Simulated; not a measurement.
# AsH (triplet): correlated methods under varied settings at distance As1–H2 = 1.531 Å

Aim: run AsH (triplet) at one geometry under a spread of methods and options, and see what each costs and gives.

Program: an electronic-structure code, Gaussian basis. Level of theory: the settings change from run to run. These are calculated values, not measurements.

14 further runs of the same task are left out: 1 for a known fault of the program, 9 that didn't finish, 4 set aside as unsound or not needed.

**1. The geometry**

The geometry derives from a PBE0/def2-TZVP stationary point (not a proven minimum). One bond is set to the value named and the two fragments are kept rigid. No spin-orbit coupling is included. The filled d shell of As may be among the frozen orbitals whatever the setting's name suggests; the logs give the count.

2 atoms, charge 0, spin multiplicity 3.

Atoms are counted from 1 here; the program's logs count them from 0.

Bond lengths: As1–H2 1.531 Å.

**2. BCCD/def2-mTZVP**

in.yaml

```yaml
crystal:
  periodic: [false, false, false]
  atoms:
    - {symbol: As, position_ang: [0.000000, 0.000000, 0.000000]}
    - {symbol: H, position_ang: [0.000000, 0.000000, 1.531400]}
basis:
  gaussian: {orbitals: def2-mTZVP}
magnetization: {spin_polarized: true, initial_magnetization: 2}
hamiltonian: {xc: {name: PBE0}}
correlation: {method: bccd, electrons: outside_noble_gas}
scf: {omitted_lower_state_checks: [cluster_reference]}
output: {forces: true}
```

Started as:

```bash
$ dft run in.yaml --threads 1 --pin off --events-out ev --progress --plain --max-ram 2393MiB
```

Output, cut to the lines that bear on the results:

```text
Functional definition: PBE0
  name "PBE0"
  cite "Adamo & Barone, J. Chem. Phys. 110, 6158 (1999) doi:10.1063/1.478522"
  cite "Perdew, Burke & Ernzerhof, Phys. Rev. Lett. 77, 3865 (1996) doi:10.1103/PhysRevLett.77.3865"
  parent pbe
[...]
410 factors; integrals over basis functions are off by at most 5.1e-4 eV
[...]
mean field -60848.54799361 eV, -2236.1428941379 hartree, gradient 7.3e-7 eV, S^2 2.005600; 0 other end points of the search recorded, 0 dependent functions left out
14 core orbitals not correlated: weight in the atoms' cores, before any rotation towards them, 1.000 or more for the frozen orbitals, at most 0.000 for the correlated occupied ones
reference -60810.61818319 eV, -2234.7489993148 hartree; 4, 2 occupied and 21, 23 virtual orbitals, 410 factors
second order -2.00919776 eV of doubles, -0.08128449 eV of singles
cycle   1  -2.41308289 eV  change   -3.2e-1 eV  update   4.4e-2
[...]
cycle  11  -2.54389700 eV  change   -3.2e-7 eV  update   9.3e-7
[...]
Total energy: -60813.16208019 eV, -2234.8424858053 hartree
Atom 0 at     0.000000     0.000000     0.000000 Å, force    -0.000000    -0.000000    -0.329935 eV/Å
Atom 1 at     0.000000     0.000000     1.531400 Å, force    -0.000000    -0.000000     0.329935 eV/Å
Dipole moment:     0.000000    -0.000000     0.076618 e Å
Checks for a lower state left out: cluster_reference
```

It took 1.2 s on 1 thread of Intel Xeon 6975P-C, shared host.

From the report: ⟨S²⟩ of the determinant 2.006 (pure triplet: 2.00); correlation -2.5439 eV; largest double amplitude 0.07.

**3. CCSD(T) on ROHF/6-31G***

in.yaml

```yaml
crystal:
  periodic: [false, false, false]
  atoms:
    - {symbol: As, position_ang: [0.000000, 0.000000, 0.000000]}
    - {symbol: H, position_ang: [0.000000, 0.000000, 1.531400]}
basis:
  gaussian: {orbitals: "6-31G*"}
magnetization: {spin_polarized: false, initial_magnetization: 2}
correlation: {method: ccsd_t, electrons: valence}
accuracy: high
```

Launched as before.

Output, cut to the lines that bear on the results:

```text
Functional definition: HF
  name "HF"
  cite "Fock, Z. Phys. 61, 126 (1930) doi:10.1007/BF01340294"
  parent pbe
[...]
543 factors; integrals over basis functions are off by at most 3.9e-9 eV
[...]
mean field -60802.86702247 eV, -2234.4641494121 hartree, gradient 3.4e-8 eV, S^2 2.000000; 0 other end points of the search recorded, 0 dependent functions left out
9 core orbitals not correlated: weight in the atoms' cores, before any rotation towards them, 1.000 or more for the frozen orbitals, at most 0.000 for the correlated occupied ones
reference -60802.86702247 eV, -2234.4641494121 hartree; 9, 7 occupied and 19, 21 virtual orbitals, 543 factors
second order -6.28635817 eV of doubles, -0.08933803 eV of singles
cycle   1  -6.28753733 eV  change    9.0e-2 eV  update   5.5e-2
[...]
cycle  19  -6.51395561 eV  change   8.0e-10 eV  update   1.2e-9
perturbative correction -0.09688031 eV, -0.0035602857 hartree
Total energy: -60809.47785838 eV, -2234.7070931511 hartree
```

Wall time 0.9 s (1 thread of Intel Xeon 6975P-C, shared host).

From the report: correlation -6.6108 eV; T1 0.013; largest double amplitude 0.08.

**4. HF/def2-SVPD**

in.yaml

```yaml
crystal:
  periodic: [false, false, false]
  atoms:
    - {symbol: As, position_ang: [0.000000, 0.000000, 0.000000]}
    - {symbol: H, position_ang: [0.000000, 0.000000, 1.531400]}
basis:
  gaussian: {orbitals: def2-SVPD}
magnetization: {spin_polarized: false, initial_magnetization: 2}
hamiltonian: {xc: hf}
output: {orbitals: {seedname: orbitals}}
```

Launched as before.

Output:

```text
Functional definition: HF
  name "HF"
  cite "Fock, Z. Phys. 61, 126 (1930) doi:10.1007/BF01340294"
  parent pbe
  exchange = exact_x
  correlation = 0
438 factors; integrals over basis functions are off by at most 1.1e-3 eV
mean field evaluation 1: about -60803.0790 eV, gradient 5.5e0 eV
mean field evaluation 2: about -60803.0797 eV, gradient 5.5e0 eV
mean field evaluation 4: about -60803.3046 eV, gradient 9.8e-1 eV
mean field evaluation 8: about -60803.3068 eV, gradient 1.6e-4 eV
mean field -60803.30680650 eV, -2234.4803111774 hartree, gradient 5.9e-6 eV, S^2 2.000000; 0 other end points of the search recorded, 0 dependent functions left out
reference -60803.30680650 eV, -2234.4803111774 hartree; 18, 16 occupied and 28, 30 virtual orbitals, 438 factors
Total energy: -60803.30680650 eV, -2234.4803111774 hartree
```

Run time: 0.21 s. Hardware: 1 thread of Intel Xeon 6975P-C, shared host.

**5. HF/aug-cc-pVDZ**

in.yaml: that of step 4 with these lines changed.

```diff
@@ -6,5 +6,5 @@
 basis:
-  gaussian: {orbitals: def2-SVPD}
+  gaussian: {orbitals: aug-cc-pVDZ}
 magnetization: {spin_polarized: false, initial_magnetization: 2}
 hamiltonian: {xc: hf}
-output: {orbitals: {seedname: orbitals}}
+output: {forces: true, orbitals: {seedname: orbitals}}
```

Launched as before.

Output:

```text
Functional definition: HF
  name "HF"
  cite "Fock, Z. Phys. 61, 126 (1930) doi:10.1007/BF01340294"
  parent pbe
  exchange = exact_x
  correlation = 0
509 factors; integrals over basis functions are off by at most 1.1e-3 eV
mean field evaluation 1: about -60809.8233 eV, gradient 5.5e0 eV
mean field evaluation 2: about -60809.8232 eV, gradient 5.5e0 eV
mean field evaluation 4: about -60810.1182 eV, gradient 6.1e-1 eV
mean field evaluation 8: about -60810.1207 eV, gradient 9.4e-5 eV
mean field -60810.12073975 eV, -2234.7307186054 hartree, gradient 1.4e-5 eV, S^2 2.000000; 0 other end points of the search recorded, 0 dependent functions left out
the calculation of the forces begins
reference -60810.12073975 eV, -2234.7307186054 hartree; 18, 16 occupied and 27, 29 virtual orbitals, 509 factors
Total energy: -60810.12073975 eV, -2234.7307186054 hartree
Atom 0 at     0.000000     0.000000     0.000000 Å, force     0.000000     0.000000     0.187902 eV/Å
Atom 1 at     0.000000     0.000000     1.531400 Å, force    -0.000000    -0.000000    -0.187902 eV/Å
Dipole moment:     0.000000     0.000000     0.061428 e Å
```

It took 0.45 s on 1 thread of Intel Xeon 6975P-C, shared host.

**6. CASSCF(8,6)/6-31G***

in.yaml

```yaml
crystal:
  periodic: [false, false, false]
  atoms:
    - {symbol: As, position_ang: [0.000000, 0.000000, 0.000000]}
    - {symbol: H, position_ang: [0.000000, 0.000000, 1.531400]}
basis:
  gaussian: {orbitals: "6-31G*"}
magnetization: {spin_polarized: false, initial_magnetization: 2}
correlation: {active_space: {window: {electrons: 8, orbitals: 6}}}
scf: {lower_state_search: full}
```

Same command.

Output:

```text
Functional definition: HF
  name "HF"
  cite "Fock, Z. Phys. 61, 126 (1930) doi:10.1007/BF01340294"
  parent pbe
  exchange = exact_x
  correlation = 0
363 factors; integrals over basis functions are off by at most 6.5e-4 eV
mean field evaluation 1: about -60802.6198 eV, gradient 5.5e0 eV
mean field evaluation 2: about -60802.6284 eV, gradient 5.6e0 eV
mean field evaluation 4: about -60802.8652 eV, gradient 1.0e0 eV
mean field evaluation 8: about -60802.8670 eV, gradient 4.4e-4 eV
mean field evaluation 16: about -60793.7806 eV, gradient 2.0e1 eV
mean field evaluation 32: about -60802.8517 eV, gradient 8.0e-1 eV
mean field evaluation 64: about -60802.8670 eV, gradient 3.1e-6 eV
mean field -60802.86699164 eV, -2234.4641482792 hartree, gradient 1.9e-6 eV, S^2 2.000000; 5 other end points of the search recorded, 0 dependent functions left out
reference -60802.86699164 eV, -2234.4641482792 hartree; 18, 16 occupied and 19, 21 virtual orbitals, 363 factors
state -60803.42905340 eV, -2234.4848036680 hartree
Total energy: -60803.42905340 eV, -2234.4848036680 hartree
```

Wall time 0.78 s (1 thread of Intel Xeon 6975P-C, shared host).

From the report: 225 determinants; active occupations 2.00, 2.00, 1.97, 1.00, 1.00, 0.04.

**7. NEVPT4(SD)(2,3)/aug-cc-pVDZ**

in.yaml

```yaml
crystal:
  periodic: [false, false, false]
  atoms:
    - {symbol: As, position_ang: [0.000000, 0.000000, 0.000000]}
    - {symbol: H, position_ang: [0.000000, 0.000000, 1.531400]}
basis:
  gaussian: {orbitals: aug-cc-pVDZ}
magnetization: {spin_polarized: false, initial_magnetization: 2}
correlation: {method: fic_nevpt4_sd, electrons: outside_noble_gas, active_space: {window: {electrons: 2, orbitals: 3}}}
```

Launched as before.

Output:

```text
Functional definition: HF
  name "HF"
  cite "Fock, Z. Phys. 61, 126 (1930) doi:10.1007/BF01340294"
  parent pbe
  exchange = exact_x
  correlation = 0
509 factors; integrals over basis functions are off by at most 1.1e-3 eV
mean field evaluation 1: about -60809.8233 eV, gradient 5.5e0 eV
mean field evaluation 2: about -60809.8232 eV, gradient 5.5e0 eV
mean field evaluation 4: about -60810.1182 eV, gradient 6.1e-1 eV
mean field evaluation 8: about -60810.1207 eV, gradient 9.4e-5 eV
mean field -60810.12073975 eV, -2234.7307186054 hartree, gradient 4.8e-7 eV, S^2 2.000000; 0 other end points of the search recorded, 0 dependent functions left out
reference -60810.12073975 eV, -2234.7307186054 hartree; 18, 16 occupied and 27, 29 virtual orbitals, 509 factors
state -60810.12073975 eV, -2234.7307186054 hartree
state -60810.12073975 eV, -2234.7307186054 hartree; corrected -60813.00877422 eV, -2234.8368519147 hartree
WARN: 1 active orbitals are nearly empty or full. The corrections depend on them more than the energy does, and are more stable in an active space without them
Total energy: -60813.00877422 eV, -2234.8368519147 hartree
```

It took 0.78 s on 1 thread of Intel Xeon 6975P-C, shared host.

From the report: 2 determinants; active occupations 1.00, 1.00, 0.00. The report marks this result as in doubt.

**8. CISD/aug-cc-pVDZ**

in.yaml

```yaml
crystal:
  periodic: [false, false, false]
  atoms:
    - {symbol: As, position_ang: [0.000000, 0.000000, 0.000000]}
    - {symbol: H, position_ang: [0.000000, 0.000000, 1.531400]}
basis:
  gaussian: {orbitals: aug-cc-pVDZ}
magnetization: {spin_polarized: false, initial_magnetization: 2}
correlation: {active_space: {ras: {orbitals: [2, 2, 27], electrons: 6, max_holes: 2, max_particles: 2}, fixed_orbitals: true}}
accuracy: high
output: {forces: true}
```

The command is unchanged.

Output:

```text
Functional definition: HF
  name "HF"
  cite "Fock, Z. Phys. 61, 126 (1930) doi:10.1007/BF01340294"
  parent pbe
  exchange = exact_x
  correlation = 0
763 factors; integrals over basis functions are off by at most 4.7e-9 eV
mean field evaluation 1: about -60809.8207 eV, gradient 5.5e0 eV
mean field evaluation 2: about -60809.8229 eV, gradient 5.5e0 eV
mean field evaluation 4: about -60810.1183 eV, gradient 6.2e-1 eV
mean field evaluation 8: about -60810.1208 eV, gradient 1.2e-4 eV
mean field -60810.12076216 eV, -2234.7307194290 hartree, gradient 9.0e-8 eV, S^2 2.000000; 0 other end points of the search recorded, 0 dependent functions left out
reference -60810.12076216 eV, -2234.7307194290 hartree; 18, 16 occupied and 27, 29 virtual orbitals, 763 factors
state -60812.88159359 eV, -2234.8321781130 hartree
the calculation of the forces begins
Total energy: -60812.88159359 eV, -2234.8321781130 hartree
Atom 0 at     0.000000     0.000000     0.000000 Å, force    -0.000000     0.000000    -0.146304 eV/Å
Atom 1 at     0.000000     0.000000     1.531400 Å, force     0.000000    -0.000000     0.146304 eV/Å
Dipole moment:    -0.000000     0.000000     0.038199 e Å
```

It took 1.8 s on 1 thread of Intel Xeon 6975P-C, shared host.

From the report: 7,600 determinants.

**9. BCCD(T) on UHF/x2c-TZVPPall**

in.yaml

```yaml
crystal:
  periodic: [false, false, false]
  atoms:
    - {symbol: As, position_ang: [0.000000, 0.000000, 0.000000]}
    - {symbol: H, position_ang: [0.000000, 0.000000, 1.531400]}
basis:
  gaussian: {orbitals: x2c-TZVPPall, point_charges: [{charge: -1.00, position_ang: [3.951, -0.826, 0.296]}]}
magnetization: {spin_polarized: true, initial_magnetization: 2}
correlation: {method: bccd_t, electrons: outside_noble_gas}
scf: {omitted_lower_state_checks: [cluster_reference]}
```

Launched as before.

Output, cut to the lines that bear on the results:

```text
Functional definition: HF
  name "HF"
  cite "Fock, Z. Phys. 61, 126 (1930) doi:10.1007/BF01340294"
  parent pbe
[...]
397 factors; integrals over basis functions are off by at most 6.5e-4 eV
[...]
mean field -61486.72140919 eV, -2259.5953345909 hartree, gradient 2.4e-6 eV, S^2 2.018233; 0 other end points of the search recorded, 0 dependent functions left out
14 core orbitals not correlated: weight in the atoms' cores, before any rotation towards them, 1.000 or more for the frozen orbitals, at most 0.000 for the correlated occupied ones
reference -61486.72140919 eV, -2259.5953345909 hartree; 4, 2 occupied and 44, 46 virtual orbitals, 397 factors
second order -2.59539602 eV of doubles, -0.00000000 eV of singles
cycle   1  -2.99926910 eV  change   -4.0e-1 eV  update   4.9e-2
[...]
cycle  10  -3.14119922 eV  change   -2.8e-6 eV  update   5.9e-6
perturbative correction -0.10015917 eV, -0.0036807815 hartree
Total energy: -61489.96276758 eV, -2259.7144523148 hartree
Relativity: scalar
Checks for a lower state left out: cluster_reference
```

Wall time 0.78 s (1 thread of Intel Xeon 6975P-C, shared host).

From the report: ⟨S²⟩ of the determinant 2.018 (pure triplet: 2.00); correlation -3.2414 eV; largest double amplitude 0.06.

**10. MP2 on UHF/x2c-TZVPPall**

in.yaml

```yaml
crystal:
  periodic: [false, false, false]
  atoms:
    - {symbol: As, position_ang: [0.000000, 0.000000, 0.000000]}
    - {symbol: H, position_ang: [0.000000, 0.000000, 1.531400]}
basis:
  gaussian: {orbitals: x2c-TZVPPall}
magnetization: {spin_polarized: true, initial_magnetization: 2}
correlation: {method: mp2, electrons: valence}
accuracy: high
scf: {lower_state_search: off}
```

Launched as before.

Output, cut to the lines that bear on the results:

```text
Functional definition: HF
  name "HF"
  cite "Fock, Z. Phys. 61, 126 (1930) doi:10.1007/BF01340294"
  parent pbe
[...]
794 factors; integrals over basis functions are off by at most 4.6e-9 eV
[...]
mean field -61486.62330973 eV, -2259.5917295022 hartree, gradient 2.3e-8 eV, S^2 2.017995; 0 other end points of the search recorded, 0 dependent functions left out
9 core orbitals not correlated: weight in the atoms' cores, before any rotation towards them, 1.000 or more for the frozen orbitals, at most 0.000 for the correlated occupied ones
reference -61486.62330973 eV, -2259.5917295022 hartree; 9, 7 occupied and 44, 46 virtual orbitals, 794 factors
second order -6.19194804 eV of doubles, -0.00000000 eV of singles
Total energy: -61492.81525776 eV, -2259.8192793956 hartree
Relativity: scalar
Checks for a lower state left out: stability, starts, cluster_reference, orbital_swaps, neighbouring_geometries, increment
```

Wall time 0.48 s (1 thread of Intel Xeon 6975P-C, shared host).

From the report: ⟨S²⟩ of the determinant 2.018 (pure triplet: 2.00).

**11. The runs in one table**

Where basis and cores are those of an earlier FCI/aug-cc-pVDZ run (-60813.0345 eV), and the state is the same kind, the miss against it is given. † marks a result that the program doubts.

```csv
level,correlated,functions,energy (eV),from FCI (meV),time
BCCD/def2-mTZVP (on PBE0 orbitals),outside noble gas,39,-60813.1621,,1.2 s
CCSD(T) on ROHF/6-31G*,valence,37,-60809.4779,,0.9 s
HF/def2-SVPD,,46,-60803.3068,,0.21 s
HF/aug-cc-pVDZ,,45,-60810.1207,2913.7,0.45 s
"CASSCF(8,6)/6-31G*",,37,-60803.4291,,0.78 s
"NEVPT4(SD)(2,3)/aug-cc-pVDZ †",outside noble gas,45,-60813.0088,25.7,0.78 s
CISD/aug-cc-pVDZ,outside noble gas,45,-60812.8816,152.9,1.8 s
BCCD(T) on UHF/x2c-TZVPPall (beside a point charge),outside noble gas,62,-61489.9628,,0.78 s
MP2 on UHF/x2c-TZVPPall,valence,62,-61492.8153,,0.48 s
```

**12. What came out**

| quantity | value |
| --- | --- |
| runs | 9 |
| quickest | HF/def2-SVPD, 0.21 s |
| slowest | CISD/aug-cc-pVDZ, 1.8 s |

In words: Total energies in different bases, with other cores or another treatment of relativity can't be set against each other. CISD/aug-cc-pVDZ took 8 times as long as HF/def2-SVPD; the jobs differ in more than the method. Among the correlated runs with a miss given, it spans +26 to +153 meV. Hartree-Fock, CASSCF and CASCI lack dynamic correlation by design.
